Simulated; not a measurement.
# AlF₃H₃P: a spread of methods and bases

Aim: run AlF₃H₃P under a spread of inputs, and see what each costs and gives.

Program: an electronic-structure code, Gaussian basis. Level of theory: the settings change from run to run. These are calculated values, not measurements.

## 1. The geometry

The geometry comes from an earlier relaxation with PBE0-D4 in a triple-zeta def2 set; it is a stationary point, not always the lowest conformer.

SMILES `[F][Al-]([F])([F])[PH3+]`, 8 atoms, charge 0, spin multiplicity 1.

Atoms are counted from 1 here; the program's logs count them from 0.

Bond lengths: F1–Al2 1.652 Å, Al2–F3 1.652 Å, Al2–F4 1.652 Å, Al2–P5 2.492 Å, P5–H6 1.407 Å, P5–H7 1.407 Å, P5–H8 1.407 Å. Angles: F1–Al2–F3 117.5°, F1–Al2–F4 117.5°, F1–Al2–P5 99.2°, F3–Al2–F4 117.5°, F3–Al2–P5 99.2°, F4–Al2–P5 99.1°, Al2–P5–H6 117.8°, Al2–P5–H7 117.8°, Al2–P5–H8 117.8°, H6–P5–H7 100.0°, H6–P5–H8 100.0°, H7–P5–H8 100.0°.

## 2. LC-wPBE/6-31G*

This run has charge +1, multiplicity 2.

in.yaml reads:

```yaml
crystal:
  periodic: [false, false, false]
  atoms:
    - {symbol: F, position_ang: [-0.395514, -2.177164, 0.721043]}
    - {symbol: Al, position_ang: [0.738936, -1.194770, 0.031547]}
    - {symbol: F, position_ang: [1.998456, -0.701531, 0.979106]}
    - {symbol: F, position_ang: [1.026586, -1.378725, -1.584324]}
    - {symbol: P, position_ang: [-0.562193, 0.929307, -0.037106]}
    - {symbol: H, position_ang: [-1.021969, 1.456985, 1.183122]}
    - {symbol: H, position_ang: [-1.759536, 0.941634, -0.775352]}
    - {symbol: H, position_ang: [0.067433, 2.067065, -0.573634]}
basis:
  gaussian: {orbitals: "6-31G*"}
total_charge: 1
magnetization: {spin_polarized: true, initial_magnetization: 1}
hamiltonian: {xc: {name: LC-wPBE}}
```

Run with:

```console
> dft run in.yaml --threads 4 --pin off --events-out ev --progress --plain --max-ram 10444MiB
```

Standard output:

```text
Functional definition: LC-wPBE
  name "LC-wPBE"
  cite "Vydrov & Scuseria, J. Chem. Phys. 125, 234109 (2006) doi:10.1063/1.2409292"
  cite "Heyd & Scuseria, J. Chem. Phys. 120, 7274 (2004) doi:10.1063/1.1668634"
  cite "Ernzerhof & Perdew, J. Chem. Phys. 109, 3313 (1998) doi:10.1063/1.476928"
  cite "Perdew, Burke & Ernzerhof, Phys. Rev. Lett. 77, 3865 (1996) doi:10.1103/PhysRevLett.77.3865"
  parent pbe
  parameter omega = 0.4/bohr
  exchange = pbe_x_sr(omega) + exact_x_lr(omega)
  correlation = pbe_c
934 factors; their error is unknown
320 factors; integrals over basis functions are off by at most 1.0e-5 eV
mean field evaluation 1: about -24054.9759 eV, gradient 6.3e1 eV
mean field evaluation 2: about -24040.3502 eV, gradient 9.4e1 eV
mean field evaluation 4: about -24068.5405 eV, gradient 1.8e0 eV
mean field evaluation 8: about -24068.6322 eV, gradient 1.9e-1 eV
mean field evaluation 16: about -24068.5983 eV, gradient 1.4e-3 eV
mean field evaluation 32: about -24068.5046 eV, gradient 4.7e0 eV
mean field -24068.59832646 eV, -884.5046742157 hartree, gradient 4.1e-5 eV, S^2 0.757800; 4 other end points of the search recorded, 0 dependent functions left out
reference -24068.59832647 eV, -884.5046742160 hartree; 29, 28 occupied and 60, 61 virtual orbitals, 934 factors
Total energy: -24068.59832647 eV, -884.5046742160 hartree
```

It took 2.4 s on 4 threads of Arm Neoverse V2, shared host; peak memory 0.41 GiB.

⟨S²⟩ 0.758.

## 3. revPBE0/def2-mTZVP

Options: charge +1, multiplicity 2, D3(BJ) dispersion.

Changes to in.yaml since step 2:

```diff
@@ -12,5 +12,5 @@
 basis:
-  gaussian: {orbitals: "6-31G*"}
+  gaussian: {orbitals: def2-mTZVP}
 total_charge: 1
 magnetization: {spin_polarized: true, initial_magnetization: 1}
-hamiltonian: {xc: {name: LC-wPBE}}
+hamiltonian: {xc: {name: revPBE0}, dispersion: d3bj}
```

Same command.

Standard output, shortened:

```text
Functional definition: revPBE0
  name "revPBE0"
  cite "Zhang & Yang, Phys. Rev. Lett. 80, 890 (1998) doi:10.1103/PhysRevLett.80.890"
  cite "Adamo & Barone, J. Chem. Phys. 110, 6158 (1999) doi:10.1063/1.478522"
  cite "Perdew, Burke & Ernzerhof, Phys. Rev. Lett. 77, 3865 (1996) doi:10.1103/PhysRevLett.77.3865"
[...]
914 factors; integrals over basis functions are off by at most 8.5e-4 eV
[...]
mean field -24076.04300230 eV, -884.7782610066 hartree, gradient 2.0e-5 eV, S^2 0.755855; 6 other end points of the search recorded, 0 dependent functions left out
reference -24076.04304301 eV, -884.7782625025 hartree; 29, 28 occupied and 81, 82 virtual orbitals, 914 factors
Total energy: -24076.35679764 eV, -884.7897927727 hartree
```

It took 3.9 s on 4 threads of Arm Neoverse V2, shared host; peak memory 0.41 GiB.

⟨S²⟩ 0.756.

## 4. PBE-QIDH/def2-TZVPP

Options: unrestricted orbitals, atoms shaken by 0.08 Å, density fitting with cc-pVTZ-jkfit, high accuracy.

in.yaml reads:

```yaml
crystal:
  periodic: [false, false, false]
  atoms:
    - {symbol: F, position_ang: [-0.460860, -2.209868, 0.765956]}
    - {symbol: Al, position_ang: [0.986527, -1.091176, -0.007621]}
    - {symbol: F, position_ang: [1.804014, -0.724638, 0.862184]}
    - {symbol: F, position_ang: [0.988578, -1.358467, -1.484272]}
    - {symbol: P, position_ang: [-0.595826, 0.951562, -0.155469]}
    - {symbol: H, position_ang: [-0.997390, 1.469899, 1.174422]}
    - {symbol: H, position_ang: [-1.762535, 0.994546, -0.882463]}
    - {symbol: H, position_ang: [0.156618, 2.121146, -0.539326]}
basis:
  gaussian: {orbitals: def2-TZVPP, fitting: {mean_field: cc-pVTZ-jkfit}}
magnetization: {spin_polarized: true, initial_magnetization: 0}
hamiltonian: {xc: {name: PBE-QIDH}}
accuracy: high
output: {forces: true}
```

Launched as before.

Standard output, shortened:

```text
Functional definition: PBE-QIDH
  name "PBE-QIDH"
  cite "Brémond, Sancho-García, Pérez-Jiménez & Adamo, J. Chem. Phys. 141, 031101 (2014) doi:10.1063/1.4890314"
  cite "Perdew, Burke & Ernzerhof, Phys. Rev. Lett. 77, 3865 (1996) doi:10.1103/PhysRevLett.77.3865"
[...]
569 factors; integrals over basis functions are off by at most 1.2e0 eV
[...]
mean field -24059.39019398 eV, -884.1662815885 hartree, gradient 1.1e-8 eV, S^2 0.000000; 0 other end points of the search recorded, 0 dependent functions left out
13 core orbitals not correlated: weight in the atoms' cores, before any rotation towards them, 0.995 or more for the frozen orbitals, at most 0.003 for the correlated occupied ones
reference -24059.39019540 eV, -884.1662816406 hartree; 16, 16 occupied and 190, 190 virtual orbitals, 569 factors
second order -29.76634717 eV of doubles, -0.00000000 eV of singles
[...]
Total energy: -24069.31231113 eV, -884.5309126680 hartree
Atom 0 at    -0.460860    -2.209868     0.765956 Å, force     2.701514     2.091658    -1.348071 eV/Å
Atom 1 at     0.986527    -1.091176    -0.007621 Å, force   -30.092302   -12.565079   -19.641117 eV/Å
Atom 2 at     1.804014    -0.724638     0.862184 Å, force    26.427941    11.588020    27.118313 eV/Å
Atom 3 at     0.988578    -1.358467    -1.484272 Å, force     0.749707    -1.078822    -6.271081 eV/Å
Atom 4 at    -0.595826     0.951562    -0.155469 Å, force     1.226953     0.928823     2.043828 eV/Å
Atom 5 at    -0.997390     1.469899     1.174422 Å, force     0.175742    -0.628667    -1.535213 eV/Å
Atom 6 at    -1.762535     0.994546    -0.882463 Å, force    -0.376663     0.247951    -0.278685 eV/Å
Atom 7 at     0.156618     2.121146    -0.539326 Å, force    -0.812892    -0.583884    -0.087973 eV/Å
Dipole moment:     0.054355     1.184797    -0.187549 e Å
```

It took 25 s on 4 threads of Arm Neoverse V2, shared host; peak memory 0.99 GiB.

Largest force 39.600 eV/Å, dipole 5.77 D, ⟨S²⟩ 0.000.

## 5. rPW86-PBE/aug-cc-pVDZ

Set apart from the defaults: charge +1, multiplicity 2, atoms shaken by 0.08 Å, relativity set to scalar, the search for lower states set to off.

in.yaml reads:

```yaml
crystal:
  periodic: [false, false, false]
  atoms:
    - {symbol: F, position_ang: [-0.450605, -2.193225, 0.770336]}
    - {symbol: Al, position_ang: [0.593543, -1.172782, 0.137751]}
    - {symbol: F, position_ang: [2.208906, -0.665597, 0.980154]}
    - {symbol: F, position_ang: [1.017742, -1.359546, -1.527104]}
    - {symbol: P, position_ang: [-0.630940, 0.999510, -0.057055]}
    - {symbol: H, position_ang: [-1.161995, 1.389208, 1.214606]}
    - {symbol: H, position_ang: [-1.732281, 0.955872, -0.695927]}
    - {symbol: H, position_ang: [0.019988, 2.217740, -0.650505]}
basis:
  gaussian: {orbitals: aug-cc-pVDZ}
total_charge: 1
magnetization: {spin_polarized: true, initial_magnetization: 1}
hamiltonian: {xc: {name: rPW86-PBE}, pseudopotentials: {relativity: scalar}}
scf: {lower_state_search: off}
output: {forces: true}
```

Launched as before.

Standard output, shortened:

```text
Functional definition: rPW86-PBE
  name "rPW86-PBE"
  cite "Murray, Lee & Langreth, J. Chem. Theory Comput. 5, 2754 (2009) doi:10.1021/ct900365q"
  cite "Perdew, Burke & Ernzerhof, Phys. Rev. Lett. 77, 3865 (1996) doi:10.1103/PhysRevLett.77.3865"
  parent pbe
[...]
1398 factors; their error is unknown
[...]
mean field -24146.42045584 eV, -887.3645847205 hartree, gradient 1.7e-6 eV, S^2 0.752110; 0 other end points of the search recorded, 0 dependent functions left out
[...]
reference -24146.42060120 eV, -887.3645900624 hartree; 29, 28 occupied and 121, 122 virtual orbitals, 1398 factors
Total energy: -24146.42060120 eV, -887.3645900624 hartree
Relativity: scalar
Atom 0 at    -0.450605    -2.193225     0.770336 Å, force    -2.003638    -1.454229     1.321260 eV/Å
Atom 1 at     0.593543    -1.172782     0.137751 Å, force     4.336347     1.011685    -0.814099 eV/Å
Atom 2 at     2.208906    -0.665597     0.980154 Å, force    -1.947493    -0.220690    -0.699912 eV/Å
Atom 3 at     1.017742    -1.359546    -1.527104 Å, force    -0.294028     0.370389     0.149616 eV/Å
Atom 4 at    -0.630940     0.999510    -0.057055 Å, force     3.670445     2.221246     1.910003 eV/Å
Atom 5 at    -1.161995     1.389208     1.214606 Å, force     0.391602    -0.050820     0.204962 eV/Å
Atom 6 at    -1.732281     0.955872    -0.695927 Å, force    -3.930296    -0.685352    -2.680804 eV/Å
Atom 7 at     0.019988     2.217740    -0.650505 Å, force    -0.222940    -1.192230     0.608974 eV/Å
Dipole moment:    -0.816259     1.332391     0.004755 e Å
Checks for a lower state left out: stability, starts, cluster_reference, orbital_swaps, neighbouring_geometries, increment
```

Run time: 6.5 s. Hardware: 4 threads of Arm Neoverse V2, shared host; peak memory 0.41 GiB.

Largest force 4.807 eV/Å, ⟨S²⟩ 0.752.

## 6. B2GP-PLYP/aug-cc-pVDZ

This run has charge +1, multiplicity 2, atoms shaken by 0.15 Å, a point charge of 2.00 e beside it, high accuracy, the search for lower states set to light.

in.yaml reads:

```yaml
crystal:
  periodic: [false, false, false]
  atoms:
    - {symbol: F, position_ang: [-0.554702, -2.345241, 0.797720]}
    - {symbol: Al, position_ang: [0.724229, -1.101443, -0.043530]}
    - {symbol: F, position_ang: [1.938526, -0.642888, 1.092425]}
    - {symbol: F, position_ang: [1.031694, -1.434333, -1.653041]}
    - {symbol: P, position_ang: [-0.476056, 0.842746, -0.220480]}
    - {symbol: H, position_ang: [-1.127210, 1.365031, 1.122283]}
    - {symbol: H, position_ang: [-1.700215, 0.824427, -0.796389]}
    - {symbol: H, position_ang: [0.227376, 2.142142, -0.622632]}
basis:
  gaussian: {orbitals: aug-cc-pVDZ, point_charges: [{charge: 2.00, position_ang: [6.311, -0.520, -0.338]}]}
total_charge: 1
magnetization: {spin_polarized: true, initial_magnetization: 1}
hamiltonian: {xc: {name: B2GP-PLYP}}
accuracy: high
scf: {lower_state_search: light}
```

Launched as before.

Standard output, shortened:

```text
Functional definition: B2GP-PLYP
  name "B2GP-PLYP"
  cite "Karton, Tarnopolsky, Lamère, Schatz & Martin, J. Phys. Chem. A 112, 12868 (2008) doi:10.1021/jp801805p"
  cite "Becke, Phys. Rev. A 38, 3098 (1988) doi:10.1103/PhysRevA.38.3098"
  cite "Lee, Yang & Parr, Phys. Rev. B 37, 785 (1988) doi:10.1103/PhysRevB.37.785"
[...]
3052 factors; integrals over basis functions are off by at most 4.0e-9 eV
[...]
mean field -24050.40561360 eV, -883.8361043494 hartree, gradient 2.7e-8 eV, S^2 0.752878; 6 other end points of the search recorded, 0 dependent functions left out
13 core orbitals not correlated: weight in the atoms' cores, before any rotation towards them, 1.000 or more for the frozen orbitals, at most 0.000 for the correlated occupied ones
reference -24050.40564041 eV, -883.8361053347 hartree; 16, 15 occupied and 121, 122 virtual orbitals, 3052 factors
second order -23.76715702 eV of doubles, -0.00000000 eV of singles
Total energy: -24058.96181694 eV, -884.1505390224 hartree
```

Wall time 57 s (4 threads of Arm Neoverse V2, shared host); peak memory 1.1 GiB.

⟨S²⟩ 0.753.

## 7. revPBE/def2-TZVP

Options: coordinates scaled by 1.12, D4 dispersion.

in.yaml reads:

```yaml
crystal:
  periodic: [false, false, false]
  atoms:
    - {symbol: F, position_ang: [-0.442975, -2.438423, 0.807568]}
    - {symbol: Al, position_ang: [0.827609, -1.338143, 0.035332]}
    - {symbol: F, position_ang: [2.238271, -0.785715, 1.096598]}
    - {symbol: F, position_ang: [1.149777, -1.544172, -1.774443]}
    - {symbol: P, position_ang: [-0.629656, 1.040823, -0.041559]}
    - {symbol: H, position_ang: [-1.144606, 1.631823, 1.325096]}
    - {symbol: H, position_ang: [-1.970681, 1.054630, -0.868395]}
    - {symbol: H, position_ang: [0.075525, 2.315112, -0.642470]}
basis:
  gaussian: {orbitals: def2-TZVP}
hamiltonian: {xc: {name: revPBE}, dispersion: d4}
```

Launched as before.

Standard output:

```text
Functional definition: revPBE
  name "revPBE"
  cite "Zhang & Yang, Phys. Rev. Lett. 80, 890 (1998) doi:10.1103/PhysRevLett.80.890"
  cite "Perdew, Burke & Ernzerhof, Phys. Rev. Lett. 77, 3865 (1996) doi:10.1103/PhysRevLett.77.3865"
  parameter kappa = 1.245
  parameter beta = 0.06672455060314922
  exchange = pbe_x(kappa = kappa, mu = beta*pi^2/3)
  correlation = pbe_c(beta = beta)
1129 factors; their error is unknown
mean field evaluation 1: about -24080.6934 eV, gradient 7.1e1 eV
mean field evaluation 2: about -24010.4273 eV, gradient 2.2e2 eV
mean field evaluation 4: about -24087.9794 eV, gradient 8.5e0 eV
mean field evaluation 8: about -24088.1686 eV, gradient 1.6e-1 eV
mean field evaluation 16: about -24088.1583 eV, gradient 8.7e-5 eV
mean field -24088.15833915 eV, -885.2234914235 hartree, gradient 8.7e-5 eV, S^2 0.000000; 0 other end points of the search recorded, 0 dependent functions left out
reference -24088.15839862 eV, -885.2234936090 hartree; 29, 29 occupied and 156, 156 virtual orbitals, 1129 factors
Total energy: -24088.51320218 eV, -885.2365323996 hartree
```

It took 1.1 s on 4 threads of Arm Neoverse V2, shared host; peak memory 0.41 GiB.

## 8. rPW86-PBE/def2-TZVPD

Options: rVV10 dispersion, the search for lower states set to light.

in.yaml reads:

```yaml
crystal:
  periodic: [false, false, false]
  atoms:
    - {symbol: F, position_ang: [-0.395514, -2.177164, 0.721043]}
    - {symbol: Al, position_ang: [0.738936, -1.194770, 0.031547]}
    - {symbol: F, position_ang: [1.998456, -0.701531, 0.979106]}
    - {symbol: F, position_ang: [1.026586, -1.378725, -1.584324]}
    - {symbol: P, position_ang: [-0.562193, 0.929307, -0.037106]}
    - {symbol: H, position_ang: [-1.021969, 1.456985, 1.183122]}
    - {symbol: H, position_ang: [-1.759536, 0.941634, -0.775352]}
    - {symbol: H, position_ang: [0.067433, 2.067065, -0.573634]}
basis:
  gaussian: {orbitals: def2-TZVPD}
hamiltonian: {xc: {name: rPW86-PBE}, dispersion: rvv10}
scf: {lower_state_search: light}
output: {forces: true}
```

Launched as before.

Standard output, shortened:

```text
Functional definition: rPW86-PBE+rVV10
  name "rPW86-PBE+rVV10"
  cite "Murray, Lee & Langreth, J. Chem. Theory Comput. 5, 2754 (2009) doi:10.1021/ct900365q"
  cite "Perdew, Burke & Ernzerhof, Phys. Rev. Lett. 77, 3865 (1996) doi:10.1103/PhysRevLett.77.3865"
  cite "Vydrov & Van Voorhis, J. Chem. Phys. 133, 244103 (2010) doi:10.1063/1.3521275"
  cite "Sabatini, Gorni & de Gironcoli, Phys. Rev. B 87, 041108(R) (2013) doi:10.1103/PhysRevB.87.041108"
  parent "pbe"
[...]
1283 factors; their error is unknown
[...]
mean field -24119.47549908 eV, -886.3743758235 hartree, gradient 6.1e-5 eV, S^2 0.000000; 0 other end points of the search recorded, 0 dependent functions left out
[...]
reference -24119.47564079 eV, -886.3743810312 hartree; 29, 29 occupied and 204, 204 virtual orbitals, 1283 factors
Total energy: -24119.47564079 eV, -886.3743810312 hartree
Atom 0 at    -0.395514    -2.177164     0.721043 Å, force    -0.428731    -0.369943     0.260429 eV/Å
Atom 1 at     0.738936    -1.194770     0.031547 Å, force    -0.106985     0.175032    -0.006443 eV/Å
Atom 2 at     1.998456    -0.701531     0.979106 Å, force     0.474959     0.186832     0.358102 eV/Å
Atom 3 at     1.026586    -1.378725    -1.584324 Å, force     0.108267    -0.069048    -0.610020 eV/Å
Atom 4 at    -0.562193     0.929307    -0.037106 Å, force     0.110226    -0.180351     0.006261 eV/Å
Atom 5 at    -1.021969     1.456985     1.183122 Å, force    -0.065416     0.082566     0.132318 eV/Å
Atom 6 at    -1.759536     0.941634    -0.775352 Å, force    -0.145919     0.026090    -0.081273 eV/Å
Atom 7 at     0.067433     2.067065    -0.573634 Å, force     0.053600     0.148823    -0.059373 eV/Å
Dipole moment:    -0.600751     0.980510    -0.031505 e Å
```

Run time: 7.5 s. Hardware: 4 threads of Arm Neoverse V2, shared host; peak memory 0.41 GiB.

Largest force 0.623 eV/Å, dipole 5.53 D.

## 9. RPBE/cc-pVDZ

This run has D4 dispersion.

Changes to in.yaml since step 8:

```diff
@@ -12,5 +12,3 @@
 basis:
-  gaussian: {orbitals: def2-TZVPD}
-hamiltonian: {xc: {name: rPW86-PBE}, dispersion: rvv10}
-scf: {lower_state_search: light}
-output: {forces: true}
+  gaussian: {orbitals: cc-pVDZ}
+hamiltonian: {xc: {name: RPBE}, dispersion: d4}
```

Launched as before.

Standard output:

```text
Functional definition: RPBE
  name "RPBE"
  cite "Hammer, Hansen & Nørskov, Phys. Rev. B 59, 7413 (1999) doi:10.1103/PhysRevB.59.7413"
  cite "Perdew, Burke & Ernzerhof, Phys. Rev. Lett. 77, 3865 (1996) doi:10.1103/PhysRevLett.77.3865"
  parameter kappa = 0.804
  parameter beta = 0.06672455060314922
  exchange = rpbe_x(kappa = kappa, mu = beta*pi^2/3)
  correlation = pbe_c(beta = beta)
1097 factors; their error is unknown
mean field evaluation 1: about -24082.5143 eV, gradient 6.2e1 eV
mean field evaluation 2: about -24057.3883 eV, gradient 1.4e2 eV
mean field evaluation 4: about -24088.3938 eV, gradient 3.1e0 eV
mean field evaluation 8: about -24088.4255 eV, gradient 3.9e-2 eV
mean field -24088.37148683 eV, -885.2313244564 hartree, gradient 8.3e-5 eV, S^2 0.000000; 0 other end points of the search recorded, 0 dependent functions left out
reference -24088.37153466 eV, -885.2313262142 hartree; 29, 29 occupied and 64, 64 virtual orbitals, 1097 factors
Total energy: -24088.87523480 eV, -885.2498368528 hartree
```

It took 0.65 s on 4 threads of Arm Neoverse V2, shared host; peak memory 0.41 GiB.

## 10. SPW92/def2-TZVPD

This run has charge +1, multiplicity 2, atoms shaken by 0.15 Å, finite nuclei.

in.yaml reads:

```yaml
crystal:
  periodic: [false, false, false]
  atoms:
    - {symbol: F, position_ang: [-0.450366, -2.149245, 0.835196]}
    - {symbol: Al, position_ang: [0.439200, -1.351058, -0.042721]}
    - {symbol: F, position_ang: [2.312497, -0.584150, 1.248031]}
    - {symbol: F, position_ang: [1.114831, -1.533210, -1.711445]}
    - {symbol: P, position_ang: [-0.698871, 0.823410, -0.169855]}
    - {symbol: H, position_ang: [-0.992899, 1.581083, 1.204447]}
    - {symbol: H, position_ang: [-1.600972, 0.780914, -0.613882]}
    - {symbol: H, position_ang: [0.120911, 2.049380, -0.484543]}
basis:
  gaussian: {orbitals: def2-TZVPD, nuclear_model: gaussian}
total_charge: 1
magnetization: {spin_polarized: true, initial_magnetization: 1}
hamiltonian: {xc: {name: SPW92}}
output: {forces: true}
```

Launched as before.

Standard output, shortened:

```text
Functional definition: SPW92
  name "SPW92"
  cite "Dirac, Proc. Camb. Phil. Soc. 26, 376 (1930) doi:10.1017/S0305004100016108"
  cite "Slater, Phys. Rev. 81, 385 (1951) doi:10.1103/PhysRev.81.385"
  cite "Perdew & Wang, Phys. Rev. B 45, 13244 (1992) doi:10.1103/PhysRevB.45.13244"
[...]
1283 factors; their error is unknown
[...]
mean field -23962.21465857 eV, -880.5951465299 hartree, gradient 2.7e-6 eV, S^2 0.752334; 20 other end points of the search recorded, 0 dependent functions left out
[...]
reference -23962.21471619 eV, -880.5951486474 hartree; 29, 28 occupied and 204, 205 virtual orbitals, 1283 factors
Total energy: -23962.21471619 eV, -880.5951486474 hartree
Atom 0 at    -0.450366    -2.149245     0.835196 Å, force    -3.775827    -3.497200     3.767101 eV/Å
Atom 1 at     0.439200    -1.351058    -0.042721 Å, force     6.427788     3.614440    -5.581116 eV/Å
Atom 2 at     2.312497    -0.584150     1.248031 Å, force    -1.661008    -0.502218    -1.114921 eV/Å
Atom 3 at     1.114831    -1.533210    -1.711445 Å, force    -1.249531     0.448935     2.993991 eV/Å
Atom 4 at    -0.698871     0.823410    -0.169855 Å, force    23.933740     4.000454    14.021658 eV/Å
Atom 5 at    -0.992899     1.581083     1.204447 Å, force     0.166965    -1.768234    -1.674312 eV/Å
Atom 6 at    -1.600972     0.780914    -0.613882 Å, force   -23.074548    -0.878147   -11.810400 eV/Å
Atom 7 at     0.120911     2.049380    -0.484543 Å, force    -0.767580    -1.418029    -0.602001 eV/Å
Dipole moment:    -0.755168     1.072121    -0.017634 e Å
```

It took 21 s on 4 threads of Arm Neoverse V2, shared host; peak memory 0.76 GiB.

Largest force 28.026 eV/Å, ⟨S²⟩ 0.752.

## 11. All runs side by side

| level | charge | multiplicity | geometry | functions | energy (eV) | time |
| --- | --- | --- | --- | --- | --- | --- |
| LC-wPBE/6-31G* | 1 | 2 | relaxed | 89 | -24068.598 | 2.4 s |
| revPBE0/def2-mTZVP | 1 | 2 | relaxed | 110 | -24076.357 | 3.9 s |
| PBE-QIDH/def2-TZVPP | 0 | 1 | shaken | 219 | -24069.312 | 25 s |
| rPW86-PBE/aug-cc-pVDZ | 1 | 2 | shaken | 150 | -24146.421 | 6.5 s |
| B2GP-PLYP/aug-cc-pVDZ | 1 | 2 | shaken, point charge | 150 | -24058.962 | 57 s |
| revPBE/def2-TZVP | 0 | 1 | scaled | 185 | -24088.513 | 1.1 s |
| rPW86-PBE/def2-TZVPD | 0 | 1 | relaxed | 233 | -24119.476 | 7.5 s |
| RPBE/cc-pVDZ | 0 | 1 | relaxed | 93 | -24088.875 | 0.65 s |
| SPW92/def2-TZVPD | 1 | 2 | shaken | 233 | -23962.215 | 21 s |

## 12. Results

| quantity | value |
| --- | --- |
| runs | 9 |
| quickest | RPBE/cc-pVDZ, 0.65 s |
| slowest | B2GP-PLYP/aug-cc-pVDZ, 57 s |
| spread of total energies, same state and geometry | 30.6 eV |

What this shows: Run time spans a factor of 87, from RPBE/cc-pVDZ to B2GP-PLYP/aug-cc-pVDZ. The jobs differ in tasks and options as well as level. Total energies at one charge and spin differ by 31 eV between levels, so only differences within one level mean anything. At the PBE0-D4/def2-TZVP geometry and in the same state, runs without warnings or point charges leave forces up to 0.62 eV/Å (rPW86-PBE/def2-TZVPD), against 39.6 eV/Å where the atoms were moved.
